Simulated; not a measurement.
# AlGaN2: random displacements

Aim: for AlGaN2, see what random moves of the atoms cost.

Program: an electronic-structure code. Level of theory: DFT r2SCAN, scalar-relativistic, plane waves, PAW. These are calculated values, not measurements.

## (1) The starting structure

It takes space group P-4m2 (No. 115, tetragonal). The conventional cell has a = 3.141 Å, b = 3.141 Å, c = 4.424 Å, α = 90.00°, β = 90.00°, γ = 90.00°. Al (site symmetry -4m2) is surrounded by 4 N at 1.89 Å. Ga (site symmetry -4m2) is surrounded by 4 N at 1.95 Å. N (site symmetry 2mm) has 2 Al at 1.89 Å and 2 Ga at 1.95 Å in its first shell of neighbours.

Structure file:

```xyz
4
Lattice="3.1409 0.0000 0.0000 0.0000 3.1409 0.0000 0.0000 0.0000 4.4238" Properties=species:S:1:pos:R:3 pbc="T T T"
Al    1.5704    1.5704    2.2119
Ga    0.0000    0.0000    0.0000
N     1.5704    0.0000    3.2660
N     0.0000    1.5704    1.1579
```

It goes back to an entry of the Materials Project, which need not be the stable form.

No relaxation comes first: the listed cell is the starting point.

## (2) The reference cell

Reference values: F = -5104.8075 eV; pressure -0.37 GPa; largest force 0.093 eV/Å; gap on the mesh 3.35 eV. It was computed beforehand with the settings of the runs below.

## (3) Setting up random displacements

All atoms are moved at random with no net shift, in some cells together with a random strain.

## (4) At rms move = 0.136 Å

Input file input.yaml:

```yaml
crystal:
  lattice:
    - [3.1283592162, 0.0016692114, 0.0089327567]
    - [0.0016692114, 3.1524004359, -0.004023914]
    - [0.0125815394, -0.0056675709, 4.398417166]
  atoms:
    - { symbol: Al, position: [0.4903380918, 0.4656740766, 0.5054330389] }
    - { symbol: Ga, position: [0.0115761742, 0.0003422281, -0.0048009625] }
    - { symbol: "N", position: [0.5370047583, -0.0003700092, 0.7596593305] }
    - { symbol: "N", position: [-0.0389190243, 0.5343537045, 0.2397085931] }
basis:
  ecutwfc: 500
kpoints:
  mp_grid: { grid: [8, 8, 6] }
hamiltonian:
  xc: r2scan
scf:
  occupations: { method: gaussian, width: 0.05 }
output:
  forces: true
  stress: true
  eigenvalues: true
  write_density: true
  write_potential: true
  elf: true
  volumetric_format: npy
```

Started as:

```console
$ dft run input.yaml --threads 2 --pin off --max-ram 5120MiB --backend cpu --events-out ev --progress --plain --runs-dir out
```

The log of the run:

```text
Warning: RAYON_NUM_THREADS=2 ignored (pool sized by the plan → 2); use --threads N
Engine: dft, aarch64-unknown-linux-gnu
Pseudopotentials: kind: paw
Pseudopotential: Al, paw, valence charge 3, recommended cutoff 500 eV (meta_gga), Al.paw
Pseudopotential: Ga, paw, valence charge 13, recommended cutoff 500 eV (meta_gga), Ga.paw
Pseudopotential: N, paw, valence charge 5, recommended cutoff 500 eV (meta_gga), N.paw
Functional definition: r2SCAN
  parameter k0 = 0.174
  parameter k1 = 0.065
  parameter a1 = 4.9479
  exchange = r2scan_x(k0 = k0, k1 = k1, a1 = a1)
  correlation = r2scan_c
Crystal: 4 atoms, lattice volume = 43.376 Å³
Basis set: ecut = 500 eV, 1079 PW (Γ), exchange–correlation on 96×96×144 points (64 copies of the dense FFT grid, shifted against one another)
Bands: 17, of which v1, the nominal top of the filled ones, is band 13 counted from 1 (12 counted from 0)
Symmetry: 1 space group operations
Space group: P1 (ITA 1), of the structure as read, at distance tolerance 3.5e-5 Å
k-points: 196 of 384 (time reversal used)
Non-local potential: Al, projectors of the file, l = 0: 2, l = 1: 2, l = 2: 1
Non-local potential: Ga, projectors of the file, l = 0: 2, l = 1: 2, l = 2: 3, l = 3: 1
Non-local potential: N, projectors of the file, l = 0: 2, l = 1: 2, l = 2: 1
PAW form: soft (Blöchl's): semilocal exchange-correlation on the pseudo side does not see the compensation charge
PAW frozen core: Al, regenerated for the run's functional (the file was generated under x = pbe(κ = 0.804, μ = 0.2195149727645171), c = pbe(β = 0.06672455060314922))
PAW frozen core: Ga, regenerated for the run's functional (the file was generated under x = pbe(κ = 0.804, μ = 0.2195149727645171), c = pbe(β = 0.06672455060314922))
PAW frozen core: N, regenerated for the run's functional (the file was generated under x = pbe(κ = 0.804, μ = 0.2195149727645171), c = pbe(β = 0.06672455060314922))
PAW one-centre angular grid: Al, 302 points (default); XC on 160 Gauss nodes
PAW one-centre angular grid: Ga, 590 points (default); XC on 160 Gauss nodes
PAW one-centre angular grid: N, 302 points (default); XC on 160 Gauss nodes
Initial density: superposition of atomic densities (neutral atoms: chi_scale 0, normalization atom), corrected by the library's trained network
Initial wavefunctions: pseudopotential atomic-orbital guess
Functional: x = r2scan, c = r2scan; τ floored in thin density (d = 2e-4 eV/Å³)
SCF iter   1: F=—  HF=-5104.026248 eV  |F-HF|=—  |Δ(HF+E_count)|=         —  Δρ=1.01e-2  dr2=3.08e-2  dr2_τ=2.55e-1  ethr=1.77e-3  ⟨swp⟩=5.4  Hψ=17052  notcnv=0
preconditioner: auto → none  [insulator: Δε(μ)=2.875 eV  Ē_g=16.654 eV  σ=0.050 eV  W_gap=1.00  n_scr=14 (ndim 8)  ℏωp=28.7 eV  f_vac=0.000  D(μ)=0.00/eV (n_scr^D=0)  ε∞_Penn≈4.0]
SCF iter   2: F=—  HF=-5104.125981 eV  |F-HF|=—  |Δ(HF+E_count)|=   9.97e-2  Δρ=4.53e-3  dr2=4.84e-3  dr2_τ=2.50e-4  ethr=1.18e-4  ⟨swp⟩=2.3  Hψ=8298  notcnv=0
SCF iter   3: F=—  HF=-5104.125765 eV  |F-HF|=—  |Δ(HF+E_count)|=   2.15e-4  Δρ=2.77e-3  dr2=1.21e-3  dr2_τ=5.52e-5  ethr=1.86e-5  ⟨swp⟩=2.0  Hψ=6168  notcnv=0
SCF iter   4: F=—  HF=-5104.125810 eV  |F-HF|=—  |Δ(HF+E_count)|=   4.42e-5  Δρ=5.20e-4  dr2=1.24e-4  dr2_τ=4.07e-5  ethr=4.64e-6  ⟨swp⟩=2.0  Hψ=5428  notcnv=0
SCF iter   5: F=—  HF=-5104.125779 eV  |F-HF|=—  |Δ(HF+E_count)|=   3.04e-5  Δρ=1.74e-4  dr2=1.40e-5  dr2_τ=1.45e-6  ethr=4.75e-7  ⟨swp⟩=2.0  Hψ=5876  notcnv=0
SCF iter   6: F=—  HF=-5104.125775 eV  |F-HF|=—  |Δ(HF+E_count)|=   4.06e-6  Δρ=5.92e-5  dr2=1.09e-6  dr2_τ=1.75e-7  ethr=5.38e-8  ⟨swp⟩=2.0  Hψ=4598  notcnv=0
SCF iter   7: F=—  HF=-5104.125775 eV  |F-HF|=—  |Δ(HF+E_count)|=   3.16e-8  Δρ=3.06e-5  dr2=3.80e-7  dr2_τ=2.40e-8  ethr=4.19e-9  ⟨swp⟩=2.0  Hψ=5221  notcnv=0
SCF iter   8: F=-5104.125775 eV  HF=-5104.125775 eV  |F-HF|=5.57e-9  |Δ(HF+E_count)|=   2.60e-8  Δρ=6.32e-6  dr2=1.35e-8  dr2_τ=1.60e-10  ethr=3.85e-10  ⟨swp⟩=6.0  Hψ=20315  notcnv=0
SCF 1 converged in 8 iterations: F = -5104.125775 eV  dr2 = 1.35e-8
SCF converged after 8 iterations
Free energy (F): -5104.125775 eV
Harris-Foulkes:  -5104.125775 eV  (|F-HF|=5.57e-9)
Internal energy: -5104.125775 eV  (E = F + TS)
E sigma→0 (E₀):  -5104.125775 eV
Fermi energy:    10.109818 eV
--- Per-component energies (eV) ---
  E_band       = -8.221753
  E_kinetic    = 408.125771
  E_local      = -2533.716541  (includes V_loc(G=0)·N_el)
  E_nonlocal   = 530.666021
  E_hartree    = 1155.048757
  E_xc         = -220.949363
  E_vxc        = -263.315366  (∫ρ·V_xc dr)
  E_paw        = -2738.961513  (= ΣΔE_a)
  E_vpaw       = -474.374323  (= ΣTr[D̂ρ^β])
  E_aug_tail   = -0.000004  (compensation charges beyond the density's cutoff)
  E_vtau       = 14.298291  (kinetic-family band-sum trace: ∫τ·v_τ [+ j·A + Jᵃ·Aᵃ] dr)
  E_ewald      = -1703.566596
  E_core_change = -0.772307  (= ΣΔE_core)
  E_smearing   = -0.000000  (= −TS)
  E_closure    = -0.000000  (closes the sum)
  Σ components = -5104.125775   (vs F -5104.125775, Δ=0.00e0)
--- Forces (eV/Å), atoms counted from 1 ---
  atom   1  Al    -0.16128036     1.81255713    -0.77164651
  atom   2  Ga     1.07329861     1.29320646     0.78267120
  atom   3  N     -2.37614646    -0.67801407    -2.51331891
  atom   4  N      1.46413331    -2.42775063     2.50228220
  max |Σ_I F_I| component: 1.20e-5 eV/Å
--- Stress (GPa, compression-positive) ---
        5.094151       0.673063       1.115400
        0.673199       1.714371      -5.683968
        1.115484      -5.683892       6.558406
  P = ⅓ Tr σ = 4.4556 GPa (44.556 kbar)
--- Band table (eV; the first three rows and the last of 196) ---
  k-point 0: bands = ["-8.1813", "-6.6250", "-5.0491", "-5.0070", "-4.9450", "-4.7251", "-3.6963", "2.7542", "5.7928", "5.9368", "8.1092", "8.2770", "8.6504", "11.5693", "12.1182", "16.6555", "19.6745"]
  k-point 1: bands = ["-8.0680", "-6.6843", "-5.0509", "-5.0082", "-4.9377", "-4.7250", "-3.9138", "3.0985", "5.9086", "6.0495", "7.6406", "8.1246", "8.2756", "12.2534", "12.4788", "16.7631", "19.5428"]
  k-point 2: bands = ["-7.7657", "-6.8780", "-5.0545", "-5.0102", "-4.9113", "-4.7249", "-4.3293", "3.9299", "6.1508", "6.3281", "6.5959", "7.7457", "7.8008", "13.2054", "13.5410", "17.0596", "18.5864"]
  k-point 195: bands = ["-6.7497", "-6.4420", "-4.9574", "-4.8278", "-4.7771", "-3.5650", "-3.4779", "2.4965", "4.0474", "4.2829", "4.7645", "5.1862", "5.3069", "14.5574", "14.7563", "19.2187", "19.5647"]
```

Run time: 17 s. Hardware: 2 threads of Arm Neoverse V2, shared host; peak memory 0.57 GiB.

Density in a lattice plane of the grid's cell (edges 3.13 and 4.40 Å, at 0.000 of the third edge), which holds Ga and N.

Ten even steps from ' ' (0.04 e/Å³) to '@' (51.78 e/Å³):
```
**++::                          ..==
....                              ..
                                    
                                    
                                    
                                    
                                    
                                    
                                    
                                    
                                    
                                    
                                    
                                    
                                    
                                    
                                    
....                                
++==::                          ..--
@@##--..                        ::**
```
Columns run along the first of these edges and rows up along the second, over one cell in 18 and 20 even steps from the bottom left corner. Atoms in the plane (fractional): Ga at (0.01, 1.00), N at (0.54, 0.76).

ELF in the same plane.

Ten even steps from ' ' (0.02) to '@' (0.82):
```
        ..--++##@@@@@@%%**==::..    
      ..::==##@@@@@@@@@@@@##==::..  
......::==##@@@@%%####%%@@@@##==::..
::::::--++%%@@%%**::::++%%@@%%**--::
....::==**%%@@%%==    --##@@@@##==::
....::==**%%%%%%**====**%%@@%%##==::
    ..--++##%%@@@@%%%%@@@@@@%%**--..
      ::==**%%@@@@@@@@@@@@%%**==::  
      ..::==**%%@@@@@@%%%%**==::    
        ..::==**######**++--..      
          ..::--======--::..        
              ....::....            
                                    
........                        ....
............                ........
::::::::......            ..........
....::::::......        ......::::..
    ....::::................::::..  
      ....::::::------::::::::..    
--..    ..::--==******++--::::..    
```
Columns run along the first of these edges and rows up along the second, over one cell in 18 and 20 even steps from the bottom left corner. Atoms in the plane (fractional): Ga at (0.01, 1.00), N at (0.54, 0.76).

Both are smooth fields of the valence electrons: close to the nuclei they are not physical.

Maxima of ELF outside the ion cores: 0.90 on the N–Al line, 0.8 Å from N; 0.84 in the shell around N, 0.7 Å from N.

## (5) rms move = 0.127 Å

Input file input.yaml:

```yaml
crystal:
  lattice:
    - [3.1768483914, -0.0025489834, 0.0141904654]
    - [-0.0025489834, 3.1052303785, -0.0061448291]
    - [0.0199868758, -0.0086548209, 4.4200908384]
  atoms:
    - { symbol: Al, position: [0.4878564436, 0.4587815335, 0.479431334] }
    - { symbol: Ga, position: [0.0004181216, -0.0045441938, 0.0073800404] }
    - { symbol: "N", position: [0.5064448828, -0.0024104459, 0.762106762] }
    - { symbol: "N", position: [0.005280552, 0.5481731062, 0.2510818636] }
basis:
  ecutwfc: 500
kpoints:
  mp_grid: { grid: [8, 8, 6] }
hamiltonian:
  xc: r2scan
scf:
  occupations: { method: gaussian, width: 0.05 }
output:
  forces: true
  stress: true
  eigenvalues: true
```

Started as:

```console
$ dft run input.yaml --threads 2 --pin off --max-ram 5120MiB --backend cpu --events-out ev --progress --plain --runs-dir out
```

The log of the run (excerpt; [...] marks lines left out):

```text
[...]
SCF converged after 8 iterations
Free energy (F): -5104.095598 eV
[...]
E sigma→0 (E₀):  -5104.095598 eV
Fermi energy:    9.956107 eV
[...]
--- Forces (eV/Å), atoms counted from 1 ---
  atom   1  Al     0.83637508     1.60852158     2.06042964
  atom   2  Ga     0.10087998     2.41749537    -2.38038572
  atom   3  N     -0.35739917    -0.29743128    -2.09717769
  atom   4  N     -0.57986273    -3.72861683     2.41715025
[...]
--- Stress (GPa, compression-positive) ---
       -2.318384      -0.836899       0.174669
       -0.837089       8.542052      -8.986770
        0.174590      -8.986753       4.341004
  P = ⅓ Tr σ = 3.5216 GPa (35.216 kbar)
--- Band table (eV; the first three rows and the last of 196) ---
  k-point 0: bands = ["-8.3080", "-6.6247", "-5.1594", "-5.1159", "-5.0612", "-4.8542", "-3.8252", "2.6418", "5.4309", "6.0730", "8.0018", "8.2422", "8.7033", "11.2089", "12.2543", "16.4549", "20.0894"]
[...]
```

Run time: 14 s. Hardware: 2 threads of Arm Neoverse V2, shared host; peak memory 0.57 GiB.

## (6) rms move = 0.064 Å

Input file input.yaml:

```yaml
crystal:
  lattice:
    - [3.0542271107, -0.0269447572, -0.0930973207]
    - [-0.0269447572, 3.3251851424, -0.0405426819]
    - [-0.1311249861, -0.0571032394, 4.4664520298]
  atoms:
    - { symbol: Al, position: [0.5028249434, 0.4745744311, 0.4848628467] }
    - { symbol: Ga, position: [-0.0052777114, 0.0064854131, 0.002412577] }
    - { symbol: "N", position: [0.5014001139, 0.0058871842, 0.7497968751] }
    - { symbol: "N", position: [0.0010526541, 0.5130529716, 0.2629277012] }
basis:
  ecutwfc: 500
kpoints:
  mp_grid: { grid: [8, 8, 6] }
hamiltonian:
  xc: r2scan
scf:
  occupations: { method: gaussian, width: 0.05 }
output:
  forces: true
  stress: true
  eigenvalues: true
  write_density: true
  write_potential: true
  elf: true
  volumetric_format: npy
```

Started as:

```console
$ dft run input.yaml --threads 2 --pin off --max-ram 5120MiB --backend cpu --events-out ev --progress --plain --runs-dir out
```

The log of the run (excerpt; [...] marks lines left out):

```text
[...]
SCF converged after 8 iterations
Free energy (F): -5104.221607 eV
[...]
E sigma→0 (E₀):  -5104.221607 eV
Fermi energy:    9.140968 eV
[...]
--- Forces (eV/Å), atoms counted from 1 ---
  atom   1  Al     0.78497804     0.81480284     2.24923857
  atom   2  Ga     1.16144574    -0.12309991     0.41306596
  atom   3  N     -1.06250850    -0.31010921    -1.69642490
  atom   4  N     -0.88394093    -0.38157255    -0.96593632
[...]
--- Stress (GPa, compression-positive) ---
       16.646910       0.928180      14.407666
        0.928131     -22.077806       4.048874
       14.407638       4.048933      -3.162752
  P = ⅓ Tr σ = -2.8645 GPa (-28.645 kbar)
--- Band table (eV; the first three rows and the last of 196) ---
  k-point 0: bands = ["-8.4236", "-7.0551", "-5.7595", "-5.7150", "-5.6710", "-5.5183", "-4.5318", "2.2696", "4.9670", "5.6458", "7.3406", "7.7373", "7.8858", "10.3962", "11.6453", "16.0116", "18.4496"]
[...]
```

It took 18 s on 2 threads of Arm Neoverse V2, shared host; peak memory 0.57 GiB.

Density in a lattice plane of the grid's cell (edges 3.06 and 4.47 Å, at 0.006 of the third edge), which holds Ga and N.

Ten even steps from '0' (0.04 e/Å³) to '9' (50.89 e/Å³):
```
5310000000000014
1000000000000001
0000000000000000
0000000000000000
0000000000000000
0000000000000000
0000000000000000
0000000000000000
0000000000000000
0000000000000000
0000000000000000
0000000000000000
0000000000000000
0000000000000000
0000000000000000
0000000000000000
0000000000000000
1100000000000001
6410000000000014
9610000000000027
```
Columns run along the first of these edges and rows up along the second, over one cell in 16 and 20 even steps from the bottom left corner. Atoms in the plane (fractional): Ga at (0.99, 0.00), N at (0.50, 0.75).

ELF in the same plane.

Values, 12 rows by 8 columns:
```
0.03 0.10 0.31 0.75 0.77 0.75 0.35 0.08
0.19 0.23 0.69 0.80 0.52 0.79 0.69 0.25
0.14 0.36 0.80 0.63 0.04 0.60 0.78 0.35
0.07 0.33 0.74 0.76 0.57 0.74 0.69 0.27
0.03 0.16 0.58 0.78 0.82 0.75 0.50 0.11
0.02 0.05 0.25 0.55 0.65 0.52 0.20 0.04
0.03 0.03 0.06 0.17 0.25 0.15 0.05 0.03
0.08 0.08 0.06 0.06 0.06 0.05 0.05 0.07
0.15 0.15 0.13 0.08 0.04 0.06 0.11 0.14
0.17 0.20 0.19 0.13 0.07 0.10 0.17 0.20
0.02 0.08 0.22 0.19 0.19 0.18 0.22 0.09
0.32 0.03 0.21 0.37 0.52 0.38 0.21 0.02
```
Columns run along the first of these edges and rows up along the second, over one cell in 8 and 12 even steps from the bottom left corner. Atoms in the plane (fractional): Ga at (0.99, 0.00), N at (0.50, 0.75).

Both are smooth fields of the valence electrons: close to the nuclei they are not physical.

Maxima of ELF outside the ion cores: 0.90 on the N–Al line, 0.7 Å from N; 0.84 on the N–Ga line, 0.7 Å from N; 0.83 in the shell around N, 0.6 Å from N.

## (7) Point rms move = 0.106 Å

Input file input.yaml:

```yaml
crystal:
  lattice:
    - [3.1408770487, 0.0, 0.0]
    - [0.0, 3.1408770487, 0.0]
    - [0.0, 0.0, 4.42383794]
  atoms:
    - { symbol: Al, position: [0.5188151561, 0.5218326475, 0.5050735515] }
    - { symbol: Ga, position: [-0.0073192209, 0.0213914045, 0.017267401] }
    - { symbol: "N", position: [0.4974144481, -0.0226143071, 0.7104497544] }
    - { symbol: "N", position: [-0.0089103833, 0.4793902551, 0.2672092931] }
basis:
  ecutwfc: 500
kpoints:
  mp_grid: { grid: [8, 8, 6] }
hamiltonian:
  xc: r2scan
scf:
  occupations: { method: gaussian, width: 0.05 }
output:
  forces: true
  stress: true
  eigenvalues: true
```

Started as:

```console
$ dft run input.yaml --threads 2 --pin off --max-ram 5120MiB --backend cpu --events-out ev --progress --plain --runs-dir out
```

The log of the run (excerpt; [...] marks lines left out):

```text
[...]
SCF converged after 8 iterations
Free energy (F): -5104.072063 eV
[...]
E sigma→0 (E₀):  -5104.072063 eV
Fermi energy:    9.826036 eV
[...]
--- Forces (eV/Å), atoms counted from 1 ---
  atom   1  Al    -1.24444309    -3.62642234    -1.23141754
  atom   2  Ga     0.13898138    -2.13339431    -2.33310054
  atom   3  N     -0.04747461     3.67946690     3.84617209
  atom   4  N      1.15293571     2.08036912    -0.28165651
[...]
--- Stress (GPa, compression-positive) ---
       -2.426955      -1.305862      -3.488395
       -1.305710      15.051776      13.443281
       -3.488306      13.443388       3.476293
  P = ⅓ Tr σ = 5.3670 GPa (53.670 kbar)
--- Band table (eV; the first three rows and the last of 196) ---
  k-point 0: bands = ["-8.2712", "-6.5494", "-5.5125", "-5.4440", "-5.4269", "-5.3211", "-4.3741", "2.4374", "5.6533", "5.7564", "7.3476", "8.0560", "8.3795", "11.2725", "12.5574", "16.3996", "19.7554"]
[...]
```

It took 14 s on 2 threads of Arm Neoverse V2, shared host; peak memory 0.57 GiB.

## (8) At rms move = 0.327 Å

Input file input.yaml:

```yaml
crystal:
  lattice:
    - [3.1869742593, -0.0892221853, 0.0821299198]
    - [-0.0892221853, 3.1231212751, -0.0237527919]
    - [0.115677707, -0.0334551466, 4.379576523]
  atoms:
    - { symbol: Al, position: [0.620653982, 0.5379884119, 0.5053328067] }
    - { symbol: Ga, position: [-0.0089085917, 0.0759075048, 0.0329666991] }
    - { symbol: "N", position: [0.4600845183, -0.089805891, 0.7439701501] }
    - { symbol: "N", position: [-0.0718299086, 0.4759099743, 0.2177303442] }
basis:
  ecutwfc: 500
kpoints:
  mp_grid: { grid: [8, 8, 6] }
hamiltonian:
  xc: r2scan
scf:
  occupations: { method: gaussian, width: 0.05 }
output:
  forces: true
  stress: true
  eigenvalues: true
```

Started as:

```console
$ dft run input.yaml --threads 2 --pin off --max-ram 5120MiB --backend cpu --events-out ev --progress --plain --runs-dir out
```

The log of the run (excerpt; [...] marks lines left out):

```text
Warning: RAYON_NUM_THREADS=2 ignored (pool sized by the plan → 2); use --threads N
[...]
Pseudopotentials: kind: paw
Pseudopotential: Al, paw, valence charge 3, recommended cutoff 500 eV (meta_gga), Al.paw
Pseudopotential: Ga, paw, valence charge 13, recommended cutoff 500 eV (meta_gga), Ga.paw
Pseudopotential: N, paw, valence charge 5, recommended cutoff 500 eV (meta_gga), N.paw
Functional definition: r2SCAN
[...]
Crystal: 4 atoms, lattice volume = 43.525 Å³
Basis set: ecut = 500 eV, 1095 PW (Γ), exchange–correlation on 96×96×128 points (64 copies of the dense FFT grid, shifted against one another)
Bands: 17, of which v1, the nominal top of the filled ones, is band 13 counted from 1 (12 counted from 0)
Symmetry: 1 space group operations
Space group: P1 (ITA 1), of the structure as read, at distance tolerance 3.5e-5 Å
k-points: 196 of 384 (time reversal used)
[...]
SCF iter   7: F=-5099.159371 eV  HF=-5099.159371 eV  |F-HF|=1.00e-8  |Δ(HF+E_count)|=   6.65e-7  Δρ=1.27e-5  dr2=4.83e-8  dr2_τ=4.35e-9  ethr=3.85e-10  ⟨swp⟩=5.6  Hψ=16196  notcnv=0
[...]
SCF converged after 7 iterations
Free energy (F): -5099.159371 eV
[...]
E sigma→0 (E₀):  -5099.159371 eV
Fermi energy:    9.929173 eV
[...]
--- Forces (eV/Å), atoms counted from 1 ---
  atom   1  Al    -4.85061194    -3.77021496     4.41823459
  atom   2  Ga     2.61899122   -14.88432233   -10.49576389
  atom   3  N     -0.60096089     5.97503311     2.40964538
  atom   4  N      2.83262186    12.67953174     3.66787047
[...]
--- Stress (GPa, compression-positive) ---
       15.270405     -21.569060     -32.416103
      -21.569229      65.835950      54.434802
      -32.416163      54.434695      63.856665
  P = ⅓ Tr σ = 48.3210 GPa (483.210 kbar)
--- Band table (eV; the first three rows and the last of 196) ---
  k-point 0: bands = ["-9.5584", "-6.6632", "-5.8943", "-5.6765", "-5.6432", "-5.4800", "-4.2730", "2.5043", "5.7540", "5.8959", "7.2577", "8.4102", "8.6458", "11.2126", "11.7902", "15.4096", "19.9108"]
[...]
```

Wall time 12 s (2 threads of Arm Neoverse V2, shared host); peak memory 0.56 GiB.

(Part 1 of 2 ends here.)
